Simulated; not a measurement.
# Si: a two-dimensional strain map, part 3 of 4

This session takes Si and sets out to strain the cell in the xy plane and along z independently.

DFT PBE, scalar-relativistic, plane waves, PAW.

## 25. Point p = -0.040, q = 0.080

File input.yaml:

```yaml
crystal:
  lattice:
    - [3.6780647621, 0.0, 0.0]
    - [-1.8390323811, 3.1852975207, 0.0]
    - [0.0, 0.0, 6.8392317602]
  atoms:
    - { symbol: Si, position: [0.3333333333, 0.6666666667, 0.0630095] }
    - { symbol: Si, position: [0.6666666667, 0.3333333333, 0.5630095] }
    - { symbol: Si, position: [0.3333333333, 0.6666666667, 0.4369905] }
    - { symbol: Si, position: [0.6666666667, 0.3333333333, 0.9369905] }
basis:
  ecutwfc: 420
kpoints:
  mp_grid: { grid: [12, 12, 6] }
hamiltonian:
  xc: pbe
scf:
  occupations: { method: gaussian, width: 0.05 }
output:
  forces: true
  stress: true
  eigenvalues: true
```

Command:

```sh
> dft run input.yaml --threads 1 --pin off --max-ram 2560MiB --backend cpu --events-out ev --progress --plain --runs-dir out
```

Output, shortened:

```text
[...]
SCF converged after 6 iterations
Free energy (F): -2542.718069 eV
[...]
E sigma→0 (E₀):  -2542.718069 eV
Entropy (-TS):   -0.000000 eV (-0.000 meV/atom)
Fermi energy:    6.705909 eV
[...]
--- Forces (eV/Å), atoms counted from 1 ---
  atom   1  Si    -0.00000000    -0.00000000     0.88271559
  atom   2  Si     0.00000000     0.00000000     0.88271559
  atom   3  Si    -0.00000000    -0.00000000    -0.88271559
  atom   4  Si     0.00000000     0.00000000    -0.88271559
[...]
--- Stress (GPa, compression-positive) ---
       11.005083       0.000000       0.000000
       -0.000000      11.005083      -0.000000
        0.000000      -0.000000     -11.662682
  P = ⅓ Tr σ = 3.4492 GPa (34.492 kbar)
--- Band table (eV; the first three rows and the last of 76) ---
  k-point 0: bands = ["-5.7939", "-4.2091", "-0.6034", "5.5770", "5.5770", "5.8029", "6.5544", "6.5544", "6.8600", "8.8021", "9.1430", "9.1430"]
[...]
```

It took 5.4 s on 1 thread of Intel Xeon at 2.70GHz, shared host; peak memory 0.37 GiB.

## 26. At p = 0.000, q = -0.040

input.yaml: that of step 25 with these lines changed.

```diff
@@ -2,5 +2,5 @@
   lattice:
-    - [3.6780647621, 0.0, 0.0]
-    - [-1.8390323811, 3.1852975207, 0.0]
-    - [0.0, 0.0, 6.8392317602]
+    - [3.8313174605, 0.0, 0.0]
+    - [-1.9156587303, 3.3180182508, 0.0]
+    - [0.0, 0.0, 6.0793171202]
   atoms:
```

Command:

```sh
> dft run input.yaml --threads 1 --pin off --max-ram 2560MiB --backend cpu --events-out ev --progress --plain --runs-dir out
```

Output, shortened:

```text
Warning: RAYON_NUM_THREADS=1 ignored (pool sized by the plan → 1); use --threads N
[...]
[... 3 set-up lines as earlier in the session ...]
[...]
Crystal: 4 atoms, lattice volume = 77.283 Å³
Basis set: ecut = 420 eV, 1497 PW (Γ), exchange–correlation on 54×54×90 points (8 copies of the dense FFT grid, shifted against one another)
[...]
  atom   3  Si    -0.00000000     0.00000000     0.57915733
  atom   4  Si     0.00000000    -0.00000000     0.57915733
[...]
--- Stress (GPa, compression-positive) ---
        2.286045       0.000000       0.000000
        0.000000       2.286045       0.000000
        0.000000       0.000000      13.283127
  P = ⅓ Tr σ = 5.9517 GPa (59.517 kbar)
--- Band table (eV; the first three rows and the last of 76) ---
  k-point 0: bands = ["-5.6229", "-2.9376", "-0.6146", "5.0798", "5.0798", "6.5599", "6.9026", "6.9026", "7.5657", "8.6192", "8.6192", "9.9458"]
[...]
```

Wall time 5.5 s (1 thread of Intel Xeon at 2.70GHz, shared host); peak memory 0.37 GiB.

## 27. Changed: occupations.method tetrahedron_uncorrected, width left out

input.yaml: that of step 26 with these lines changed.

```diff
@@ -17,6 +17,6 @@
 scf:
-  occupations: { method: gaussian, width: 0.05 }
+  occupations: { method: tetrahedron_uncorrected }
 output:
   forces: true
+  eigenvalues: true
   stress: true
-  eigenvalues: true
```

Command:

```sh
> dft run input.yaml --threads 1 --pin off --max-ram 2560MiB --backend cpu --events-out ev --progress --plain --runs-dir out
```

Output, shortened:

```text
Warning: RAYON_NUM_THREADS=1 ignored (pool sized by the plan → 1); use --threads N
[...]
[... 3 set-up lines as earlier in the session ...]
[...]
Crystal: 4 atoms, lattice volume = 77.283 Å³
Basis set: ecut = 420 eV, 1497 PW (Γ), exchange–correlation on 54×54×90 points (8 copies of the dense FFT grid, shifted against one another)
[...]
  atom   3  Si    -0.00000000     0.00000000     0.57929494
  atom   4  Si     0.00000000    -0.00000000     0.57929494
[...]
--- Stress (GPa, compression-positive) ---
        2.286016       0.000000       0.000000
        0.000000       2.286016       0.000000
        0.000000       0.000000      13.285898
  P = ⅓ Tr σ = 5.9526 GPa (59.526 kbar)
--- Band table (eV; the first three rows and the last of 76) ---
  k-point 0: bands = ["-5.6228", "-2.9376", "-0.6146", "5.0799", "5.0799", "6.5599", "6.9026", "6.9026", "7.5657", "8.6192", "8.6192", "9.9459"]
[...]
```

Run time: 5.1 s. Hardware: 1 thread of Intel Xeon at 2.70GHz, shared host; peak memory 0.37 GiB.

| run | ending | energy change | pressure (GPa) | gap (eV) | force (eV/Å) | cycles | time |
| --- | --- | --- | --- | --- | --- | --- | --- |
| step 26 | converged | 0 | 6.0 | 0.13 | 0.58 | 6 | 5.5 s |
| variant | converged | 0.0 meV/atom (σ→0) | 6.0 | 0.13 | 0.58 | 6 | 5.1 s |

Changing the smearing hardly moves the energy: 0.0 meV/atom.

## 28. At p = 0.000, q = 0.040

input.yaml: that of step 26 with these lines changed.

```diff
@@ -4,3 +4,3 @@
     - [-1.9156587303, 3.3180182508, 0.0]
-    - [0.0, 0.0, 6.0793171202]
+    - [0.0, 0.0, 6.5859268802]
   atoms:
```

Command:

```sh
> dft run input.yaml --threads 1 --pin off --max-ram 2560MiB --backend cpu --events-out ev --progress --plain --runs-dir out
```

Output, shortened:

```text
Warning: RAYON_NUM_THREADS=1 ignored (pool sized by the plan → 1); use --threads N
[...]
[... 3 set-up lines as earlier in the session ...]
[...]
Crystal: 4 atoms, lattice volume = 83.723 Å³
Basis set: ecut = 420 eV, 1631 PW (Γ), exchange–correlation on 54×54×90 points (8 copies of the dense FFT grid, shifted against one another)
[...]
  atom   3  Si    -0.00000000     0.00000000    -0.28451449
  atom   4  Si     0.00000000    -0.00000000    -0.28451449
[...]
--- Stress (GPa, compression-positive) ---
        0.643551      -0.000000      -0.000000
       -0.000000       0.643551       0.000000
       -0.000000       0.000000      -6.792972
  P = ⅓ Tr σ = -1.8353 GPa (-18.353 kbar)
--- Band table (eV; the first three rows and the last of 76) ---
  k-point 0: bands = ["-5.9082", "-3.9696", "-0.9396", "4.7429", "4.7429", "5.6139", "6.0067", "6.0067", "7.3431", "7.5908", "8.2445", "8.2445"]
[...]
```

It took 5.4 s on 1 thread of Intel Xeon at 2.70GHz, shared host; peak memory 0.38 GiB.

## 29. p = 0.040, q = -0.080

input.yaml: that of step 28 with these lines changed.

```diff
@@ -2,5 +2,5 @@
   lattice:
-    - [3.8313174605, 0.0, 0.0]
-    - [-1.9156587303, 3.3180182508, 0.0]
-    - [0.0, 0.0, 6.5859268802]
+    - [3.9845701589, 0.0, 0.0]
+    - [-1.9922850795, 3.4507389808, 0.0]
+    - [0.0, 0.0, 5.8260122402]
   atoms:
```

Command:

```sh
> dft run input.yaml --threads 1 --pin off --max-ram 2560MiB --backend cpu --events-out ev --progress --plain --runs-dir out
```

Output, shortened:

```text
[...]
SCF converged after 6 iterations
Free energy (F): -2542.546594 eV
[...]
E sigma→0 (E₀):  -2542.546453 eV
Entropy (-TS):   -0.000282 eV (-0.071 meV/atom)
Fermi energy:    6.424429 eV
[...]
--- Forces (eV/Å), atoms counted from 1 ---
  atom   1  Si    -0.00000000     0.00000000    -1.95060649
  atom   2  Si     0.00000000     0.00000000    -1.95060649
  atom   3  Si    -0.00000000     0.00000000     1.95060649
  atom   4  Si    -0.00000000     0.00000000     1.95060649
[...]
--- Stress (GPa, compression-positive) ---
       -6.624839      -0.000000      -0.000000
       -0.000000      -6.624839       0.000000
       -0.000000       0.000000      26.084161
  P = ⅓ Tr σ = 4.2782 GPa (42.782 kbar)
--- Band table (eV; the first three rows and the last of 76) ---
  k-point 0: bands = ["-5.8048", "-2.5672", "-1.0002", "4.3133", "4.3133", "6.1257", "6.2215", "6.6077", "6.6077", "7.7872", "7.7872", "9.4022"]
[...]
```

Wall time 4.3 s (1 thread of Intel Xeon at 2.70GHz, shared host); peak memory 0.37 GiB.

## 30. Point p = 0.040, q = 0.000

input.yaml: that of step 29 with these lines changed.

```diff
@@ -4,3 +4,3 @@
     - [-1.9922850795, 3.4507389808, 0.0]
-    - [0.0, 0.0, 5.8260122402]
+    - [0.0, 0.0, 6.3326220002]
   atoms:
@@ -22 +22,5 @@
   eigenvalues: true
+  write_density: true
+  write_potential: true
+  elf: true
+  volumetric_format: npy
```

Command:

```sh
> dft run input.yaml --threads 1 --pin off --max-ram 2560MiB --backend cpu --events-out ev --progress --plain --runs-dir out
```

Output, shortened:

```text
[...]
SCF converged after 6 iterations
Free energy (F): -2543.059475 eV
[...]
E sigma→0 (E₀):  -2543.059475 eV
Fermi energy:    5.820810 eV
[...]
--- Forces (eV/Å), atoms counted from 1 ---
  atom   1  Si    -0.00000000    -0.00000000    -0.36791713
  atom   2  Si     0.00000000     0.00000000    -0.36791713
  atom   3  Si    -0.00000000    -0.00000000     0.36791713
  atom   4  Si     0.00000000     0.00000000     0.36791713
[...]
--- Stress (GPa, compression-positive) ---
       -7.129025      -0.000000       0.000000
       -0.000000      -7.129025       0.000000
        0.000000       0.000000       0.285387
  P = ⅓ Tr σ = -4.6576 GPa (-46.576 kbar)
--- Band table (eV; the first three rows and the last of 76) ---
  k-point 0: bands = ["-6.0420", "-3.6848", "-1.3107", "4.0163", "4.0163", "5.3139", "5.6243", "5.6243", "6.0388", "7.4379", "7.4379", "8.0274"]
[...]
```

It took 6 s on 1 thread of Intel Xeon at 2.70GHz, shared host; peak memory 0.39 GiB.

Density in a lattice plane of the grid's cell (edges 3.98 and 6.33 Å, at 0.333 of the third edge), which holds Si.

Values in e/Å³, 12 rows by 8 columns:
```
0.21 0.13 0.14 0.26 0.36 0.12 0.18 0.35
0.11 0.06 0.07 0.15 0.34 0.46 0.44 0.27
0.08 0.03 0.04 0.11 0.30 0.52 0.47 0.22
0.11 0.06 0.07 0.15 0.34 0.46 0.44 0.27
0.21 0.13 0.14 0.26 0.36 0.12 0.18 0.35
0.28 0.21 0.22 0.32 0.43 0.22 0.29 0.41
0.21 0.19 0.19 0.22 0.26 0.26 0.27 0.24
0.11 0.13 0.12 0.10 0.09 0.09 0.09 0.09
0.08 0.10 0.09 0.07 0.05 0.04 0.04 0.05
0.11 0.13 0.12 0.10 0.09 0.09 0.09 0.09
0.21 0.19 0.19 0.22 0.26 0.26 0.27 0.24
0.28 0.21 0.22 0.32 0.43 0.22 0.29 0.41
```
Columns run along the first of these edges and rows up along the second, over one cell in 8 and 12 even steps from the bottom left corner. Atoms in the plane (fractional): Si at (0.67, 0.56), Si at (0.67, 0.94).

ELF in the same plane.

Ten even steps from ' ' (0.03) to '@' (0.95):
```
##**++++**##%%%%**----==::++##%%
**==----==++****++------::==**##
--::....::--==****************++
::        ..--**%%@@@@@@@@%%**==
..        ..--**%%@@@@@@@@%%##==
::        ..--**%%@@@@@@@@%%**==
--::....::--==****************++
**==----==++****++------::==**##
##**++++**##%%%%**----==::++##%%
%%##**++**%%%%%%%%++::::--##%%%%
##**++++**##%%%%%%**====++##%%%%
**++====++********++++++++******
----------------------::--------
::--------::....            ....
..::------::..                  
::--------::....            ....
----------------------::--------
**++====++********++++++++******
##**++++**##%%%%%%**====++##%%%%
%%##**++**%%%%%%%%++::::--##%%%%
```
Columns run along the first of these edges and rows up along the second, over one cell in 16 and 20 even steps from the bottom left corner. Atoms in the plane (fractional): Si at (0.67, 0.56), Si at (0.67, 0.94).

Both are smooth fields of the valence electrons: close to the nuclei they are not physical.

Outside the cores ELF peaks at 0.95 on the Si–Si line, 1.2 Å from Si.

## 31. Changed: ecutwfc 51.4 Ry, mp_grid.grid [15, 15, 8]

input.yaml: that of step 30 with these lines changed.

```diff
@@ -11,5 +11,5 @@
 basis:
-  ecutwfc: 420
+  ecutwfc: "51.4 Ry"
 kpoints:
-  mp_grid: { grid: [12, 12, 6] }
+  mp_grid: { grid: [15, 15, 8] }
 hamiltonian:
@@ -20,7 +20,3 @@
   forces: true
+  eigenvalues: true
   stress: true
-  eigenvalues: true
-  write_density: true
-  write_potential: true
-  elf: true
-  volumetric_format: npy
```

Command:

```sh
> dft run input.yaml --threads 1 --pin off --max-ram 2560MiB --backend cpu --events-out ev --progress --plain --runs-dir out
```

Output, shortened:

```text
Warning: RAYON_NUM_THREADS=1 ignored (pool sized by the plan → 1); use --threads N
[...]
[... 3 set-up lines as earlier in the session ...]
[...]
Crystal: 4 atoms, lattice volume = 87.072 Å³
Basis set: ecut = 699.3326265218916 eV, 3669 PW (Γ), exchange–correlation on 72×72×120 points (8 copies of the dense FFT grid, shifted against one another)
[...]
  atom   3  Si    -0.00000000    -0.00000000     0.36780432
  atom   4  Si     0.00000000     0.00000000     0.36780432
[...]
--- Stress (GPa, compression-positive) ---
       -7.131307      -0.000000      -0.000000
        0.000000      -7.131307       0.000000
       -0.000000       0.000000       0.284461
  P = ⅓ Tr σ = -4.6594 GPa (-46.594 kbar)
--- Band table (eV; the first three rows and the last of 135) ---
  k-point 0: bands = ["-6.0421", "-3.6848", "-1.3107", "4.0162", "4.0162", "5.3138", "5.6242", "5.6242", "6.0387", "7.4378", "7.4378", "8.0273"]
[...]
```

Wall time 20 s (1 thread of Intel Xeon at 2.70GHz, shared host); peak memory 0.59 GiB.

| run | ending | energy change | pressure (GPa) | gap (eV) | force (eV/Å) | cycles | time |
| --- | --- | --- | --- | --- | --- | --- | --- |
| step 30 | converged | 0 | -4.7 | 0.40 | 0.37 | 6 | 6 s |
| variant | converged | -0.3 meV/atom | -4.7 | 0.41 | 0.37 | 6 | 20 s |

Changing the cutoff and k-point mesh hardly moves the energy: -0.3 meV/atom.

## 32. p = 0.040, q = 0.080

input.yaml: that of step 30 with these lines changed.

```diff
@@ -4,3 +4,3 @@
     - [-1.9922850795, 3.4507389808, 0.0]
-    - [0.0, 0.0, 6.3326220002]
+    - [0.0, 0.0, 6.8392317602]
   atoms:
@@ -22,5 +22 @@
   eigenvalues: true
-  write_density: true
-  write_potential: true
-  elf: true
-  volumetric_format: npy
```

Command:

```sh
> dft run input.yaml --threads 1 --pin off --max-ram 2560MiB --backend cpu --events-out ev --progress --plain --runs-dir out
```

Output, shortened:

```text
[...]
SCF converged after 6 iterations
Free energy (F): -2542.760907 eV
[...]
E sigma→0 (E₀):  -2542.760907 eV
Fermi energy:    5.154197 eV
[...]
--- Forces (eV/Å), atoms counted from 1 ---
  atom   1  Si    -0.00000000     0.00000000     0.07434989
  atom   2  Si     0.00000000    -0.00000000     0.07434989
  atom   3  Si    -0.00000000     0.00000000    -0.07434989
  atom   4  Si     0.00000000    -0.00000000    -0.07434989
[...]
--- Stress (GPa, compression-positive) ---
       -7.259226       0.000000       0.000000
        0.000000      -7.259226       0.000000
        0.000000       0.000000     -12.410914
  P = ⅓ Tr σ = -8.9765 GPa (-89.765 kbar)
--- Band table (eV; the first three rows and the last of 76) ---
  k-point 0: bands = ["-6.2874", "-4.5830", "-1.5585", "3.7166", "3.7166", "4.5453", "4.8406", "4.8406", "5.8200", "5.9569", "7.1011", "7.1011"]
[...]
```

Wall time 6.8 s (1 thread of Intel Xeon at 2.70GHz, shared host); peak memory 0.39 GiB.

## 33. At p = 0.080, q = -0.040

input.yaml: that of step 32 with these lines changed.

```diff
@@ -2,5 +2,5 @@
   lattice:
-    - [3.9845701589, 0.0, 0.0]
-    - [-1.9922850795, 3.4507389808, 0.0]
-    - [0.0, 0.0, 6.8392317602]
+    - [4.1378228574, 0.0, 0.0]
+    - [-2.0689114287, 3.5834597108, 0.0]
+    - [0.0, 0.0, 6.0793171202]
   atoms:
```

Command:

```sh
> dft run input.yaml --threads 1 --pin off --max-ram 2560MiB --backend cpu --events-out ev --progress --plain --runs-dir out
```

Output, shortened:

```text
[...]
SCF converged after 6 iterations
Free energy (F): -2542.530530 eV
[...]
E sigma→0 (E₀):  -2542.530464 eV
Entropy (-TS):   -0.000133 eV (-0.033 meV/atom)
Fermi energy:    5.308180 eV
[...]
--- Forces (eV/Å), atoms counted from 1 ---
  atom   1  Si    -0.00000000     0.00000000    -1.20132043
  atom   2  Si    -0.00000000    -0.00000000    -1.20132043
  atom   3  Si     0.00000000     0.00000000     1.20132043
  atom   4  Si    -0.00000000    -0.00000000     1.20132043
[...]
--- Stress (GPa, compression-positive) ---
      -12.685908      -0.000000      -0.000000
       -0.000000     -12.685908       0.000000
       -0.000000       0.000000       9.584041
  P = ⅓ Tr σ = -5.2626 GPa (-52.626 kbar)
--- Band table (eV; the first three rows and the last of 76) ---
  k-point 0: bands = ["-6.2016", "-3.3545", "-1.7242", "3.3709", "3.3709", "4.8941", "4.9002", "5.3865", "5.3865", "6.7067", "6.7067", "7.0843"]
[...]
```

It took 5.9 s on 1 thread of Intel Xeon at 2.70GHz, shared host; peak memory 0.39 GiB.

## 34. Changed: mp_grid.shift [0.5, 0.5, 0.5], accuracy medium

input.yaml: that of step 33 with these lines changed.

```diff
@@ -13,3 +13,3 @@
 kpoints:
-  mp_grid: { grid: [12, 12, 6] }
+  mp_grid: { grid: [12, 12, 6], shift: [0.5, 0.5, 0.5] }
 hamiltonian:
@@ -20,3 +20,4 @@
   forces: true
+  eigenvalues: true
   stress: true
-  eigenvalues: true
+accuracy: medium
```

Command:

```sh
> dft run input.yaml --threads 1 --pin off --max-ram 2560MiB --backend cpu --events-out ev --progress --plain --runs-dir out
```

Output, shortened:

```text
Warning: crystal.symmetry: narrowed to the stabiliser of the k-point mesh — unitary ops 24 → 8; excluded 16 operations that carry a point of the 12×12×6 mesh (shift [0.5, 0.5, 0.5]) off the mesh (the run samples exactly the mesh kpoints.mp_grid names, as under crystal.symmetry.detect: [...]
Warning: RAYON_NUM_THREADS=1 ignored (pool sized by the plan → 1); use --threads N
[...]
[... 3 set-up lines as earlier in the session ...]
[...]
Crystal: 4 atoms, lattice volume = 90.142 Å³
[...]
--- Forces (eV/Å), atoms counted from 1 ---
  atom   1  Si     0.00777312    -0.00448781    -1.20103550
  atom   2  Si    -0.00777312     0.00448781    -1.20103550
  atom   3  Si     0.00777312    -0.00448781     1.20103550
  atom   4  Si    -0.00777312     0.00448781     1.20103550
[...]
--- Stress (GPa, compression-positive) ---
      -12.655456      -0.003720      -0.000000
       -0.003720     -12.659751      -0.000000
       -0.000000      -0.000000       9.551893
  P = ⅓ Tr σ = -5.2544 GPa (-52.544 kbar)
--- Band table (eV; the first three rows and the last of 126) ---
  k-point 0: bands = ["-6.1279", "-3.4690", "-1.5191", "2.9038", "3.2911", "4.4126", "5.0058", "5.2205", "5.3909", "6.7653", "6.9332", "7.6494"]
[...]
```

Run time: 7.7 s. Hardware: 1 thread of Intel Xeon at 2.70GHz, shared host; peak memory 0.43 GiB.

| run | ending | energy change | pressure (GPa) | gap (eV) | force (eV/Å) | cycles | time |
| --- | --- | --- | --- | --- | --- | --- | --- |
| step 33 | converged | 0 | -5.3 | 0.00 | 1.20 | 6 | 5.9 s |
| variant | converged | +0.2 meV/atom | -5.3 | 0.06 | 1.20 | 6 | 7.7 s |

Changing the k-point mesh and accuracy level moves the energy by +0.2 meV/atom, and the mesh shows a spacing of 0.06 eV at the Fermi level, which on a coarse mesh need not be a gap. A gap read on a mesh depends on which points the mesh holds, and a coarse mesh shifts the density too.

## 35. At p = 0.080, q = 0.040

input.yaml: that of step 33 with these lines changed.

```diff
@@ -4,3 +4,3 @@
     - [-2.0689114287, 3.5834597108, 0.0]
-    - [0.0, 0.0, 6.0793171202]
+    - [0.0, 0.0, 6.5859268802]
   atoms:
```

Command:

```sh
> dft run input.yaml --threads 1 --pin off --max-ram 2560MiB --backend cpu --events-out ev --progress --plain --runs-dir out
```

Output, shortened:

```text
[...]
SCF converged after 6 iterations
Free energy (F): -2542.540039 eV
[...]
E sigma→0 (E₀):  -2542.540037 eV
Entropy (-TS):   -0.000004 eV (-0.001 meV/atom)
Fermi energy:    4.619047 eV
[...]
--- Forces (eV/Å), atoms counted from 1 ---
  atom   1  Si    -0.00000000    -0.00000000    -0.22467351
  atom   2  Si     0.00000000     0.00000000    -0.22467351
  atom   3  Si    -0.00000000    -0.00000000     0.22467351
  atom   4  Si     0.00000000     0.00000000     0.22467351
[...]
--- Stress (GPa, compression-positive) ---
      -12.116673      -0.000000       0.000000
        0.000000     -12.116673       0.000000
        0.000000       0.000000      -7.149609
  P = ⅓ Tr σ = -10.4610 GPa (-104.610 kbar)
--- Band table (eV; the first three rows and the last of 76) ---
  k-point 0: bands = ["-6.4021", "-4.3275", "-1.9452", "3.1038", "3.1038", "4.2446", "4.5264", "4.5264", "4.7031", "5.7126", "6.3934", "6.3934"]
[...]
```

Run time: 6.8 s. Hardware: 1 thread of Intel Xeon at 2.70GHz, shared host; peak memory 0.39 GiB.

## 36. Changed: n_extra_bands 2, scf.algorithm direct_min

input.yaml: that of step 35 with these lines changed.

```diff
@@ -18,5 +18,7 @@
   occupations: { method: gaussian, width: 0.05 }
+  n_extra_bands: 2
+  algorithm: direct_min
 output:
   forces: true
+  eigenvalues: true
   stress: true
-  eigenvalues: true
```

Command:

```sh
> dft run input.yaml --threads 1 --pin off --max-ram 2560MiB --backend cpu --events-out ev --progress --plain --runs-dir out
```

Output, shortened:

```text
Warning: RAYON_NUM_THREADS=1 ignored (pool sized by the plan → 1); use --threads N
scf.n_extra_bands = 2 over 8 filled bands (N_el = 16.0): the run solves 10 bands
[...]
[... 3 set-up lines as earlier in the session ...]
[...]
Crystal: 4 atoms, lattice volume = 97.654 Å³
[...]
  atom   3  Si    -0.00000000    -0.00000000     0.22468132
  atom   4  Si     0.00000000     0.00000000     0.22468132
[...]
--- Stress (GPa, compression-positive) ---
      -12.116577       0.000000       0.000000
        0.000000     -12.116577       0.000000
        0.000000       0.000000      -7.150090
  P = ⅓ Tr σ = -10.4611 GPa (-104.611 kbar)
--- Band table (eV; the first three rows and the last of 76) ---
  k-point 0: bands = ["-6.4021", "-4.3275", "-1.9453", "3.1038", "3.1038", "4.2444", "4.5263", "4.5263", "4.7031", "5.7125"]
[...]
```

Run time: 9.6 s. Hardware: 1 thread of Intel Xeon at 2.70GHz, shared host; peak memory 0.43 GiB.

| run | ending | energy change | pressure (GPa) | gap (eV) | force (eV/Å) | cycles | time |
| --- | --- | --- | --- | --- | --- | --- | --- |
| step 35 | converged | 0 | -10.5 | 0.18 | 0.22 | 6 | 6.8 s |
| variant | converged | 0.0 meV/atom | -10.5 | 0.18 | 0.22 | 5 | 9.6 s |

Same state: the changed band count and solver leaves the energy within 0.5 meV/atom. Cost: 5 SCF cycles against 6, 9.6 s against 6.8 s.

(Part 3 of 4 ends here.)
